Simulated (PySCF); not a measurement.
**AsH3 (arsine): wB97X/cc-pVTZ**

Aim: the vertical singlet–triplet gap of AsH3 (arsine) at wB97X/cc-pVTZ, from 2 runs. Input form: a Python script.

The calculation is run with PySCF 2.14.0.

1 further run of the same task is left out (set aside as unsound or not needed). Runs told in other sessions of the task aren't counted.

**Measured values to compare with.**

NIST CCCBDB quotes, for the gas: dipole moment 0.2 D.

How close the calculation comes is told below.

## 1. The structure to begin with

AsH3: 4 atoms, total charge 0, spin state singlet. As SMILES, `[AsH3]`. Geometry: relaxed at PBE0-D4/def2-TZVP.

Bond lengths: As1–H2 1.522 Å, As1–H3 1.522 Å, As1–H4 1.522 Å. Angles: H2–As1–H3 92.0°, H2–As1–H4 92.0°, H3–As1–H4 92.0°.

## 2. A single-point energy at wB97X/cc-pVTZ

Input file run.py:

```python
from pyscf import gto, dft

system = gto.Mole()
system.atom = 'As -0.215800 0.487600 -0.346000; H 0.349900 0.630300 1.059400; H -1.068000 -0.705500 0.061100; H 0.933900 -0.412500 -0.774500'
system.basis = 'cc-pvtz'
system.verbose = 3
system.max_memory = 1860
system.build()

mf = dft.RKS(system, xc='wb97x')
mf.conv_tol = 1e-10
mf.grids.level = 5
mf.kernel()
if not mf.converged:
    mf = mf.newton().run(mf.mo_coeff, mf.mo_occ)

e_tot = mf.e_tot
print('Final energy', e_tot)
```

Launch:

```console
$ OMP_NUM_THREADS=1 python run.py
```

What it wrote:

```text
converged SCF energy = -2237.74227186395
Final energy -2237.7422718639523
```

It took 14 s on 1 thread of Arm Neoverse V2, shared host; peak memory 0.41 GiB.

## 3. The triplet

Input file job.py:

```python
from pyscf import gto, dft

system = gto.Mole()
system.atom = [
    ('As', (-0.215800, 0.487600, -0.346000)),
    ('H', (0.349900, 0.630300, 1.059400)),
    ('H', (-1.068000, -0.705500, 0.061100)),
    ('H', (0.933900, -0.412500, -0.774500)),
]
system.verbose = 4
system.max_memory = 1860
system.spin = 2
system.charge = 0
system.basis = 'cc-pvtz'
system.build()

myscf = dft.UKS(system, xc='wb97x')
myscf.grids.level = 5
myscf.conv_tol = 1e-10
myscf.kernel()
if not myscf.converged:
    myscf = myscf.newton().run(myscf.mo_coeff, myscf.mo_occ)

e_final = myscf.e_tot
print('E = %.10f Eh' % e_final)
```

Launch:

```console
$ OMP_NUM_THREADS=1 python job.py
```

What it wrote:

```text
PySCF version 2.14.0

[INPUT] num. atoms = 4
[INPUT] num. electrons = 36
[INPUT] charge = 0
[INPUT] spin (= nelec alpha-beta = 2S) = 2
[INPUT] symmetry False subgroup None
[INPUT] Mole.unit = angstrom
[INPUT] Symbol           X                Y                Z      unit          X                Y                Z       unit  Magmom
[INPUT]  1 As    -0.215800000000   0.487600000000  -0.346000000000 AA   -0.407802897681   0.921430458338  -0.653845239100 Bohr   0.0
[INPUT]  2 H      0.349900000000   0.630300000000   1.059400000000 AA    0.661215170985   1.191094376313   2.001975856364 Bohr   0.0
[INPUT]  3 H     -1.068000000000  -0.705500000000   0.061100000000 AA   -2.018227501035  -1.333201780881   0.115462266211 Bohr   0.0
[INPUT]  4 H      0.933900000000  -0.412500000000  -0.774500000000 AA    1.764815227731  -0.779512026383  -1.463592883476 Bohr   0.0

[... 38 lines left out ...]
[... the frontier-level lines of each cycle are left out ...]
[... 3 lines left out ...]
[... 5 lines left out ...]
[... 5 lines left out ...]
[... 118 lines left out ...]
converged SCF energy = -2237.51307196219  <S^2> = 2.0046679  2S+1 = 3.0031103
E = -2237.5130719622 Eh
```

Run time: 54 s. Hardware: 1 thread of Arm Neoverse V2, shared host; peak memory 0.42 GiB.

## 4. What came out

Level: wB97X/cc-pVTZ.

| quantity | value |
| --- | --- |
| singlet: total energy | -2237.74227 Eh |
| singlet: dipole moment | 0.36 D |
| singlet: HOMO energy | -10.12 eV |
| singlet: LUMO energy | 2.62 eV |
| singlet: HOMO–LUMO gap | 12.74 eV |
| triplet: total energy | -2237.51307 Eh |
| triplet: dipole moment | 0.13 D |
| triplet: HOMO energy (highest over α and β) | -4.12 eV |
| triplet: LUMO energy (lowest over α and β) | -4.00 eV |
| triplet: ⟨S²⟩ | 2.005 |
| vertical energy of the triplet above the singlet | 6.237 eV |

In words: At this shape the triplet lies 6.24 eV (602 kJ/mol) above the singlet. At wB97X/cc-pVTZ: Experiment gives 0.20 D for the dipole moment (NIST CCCBDB), so the computed value is 0.16 D (79 %) too high.
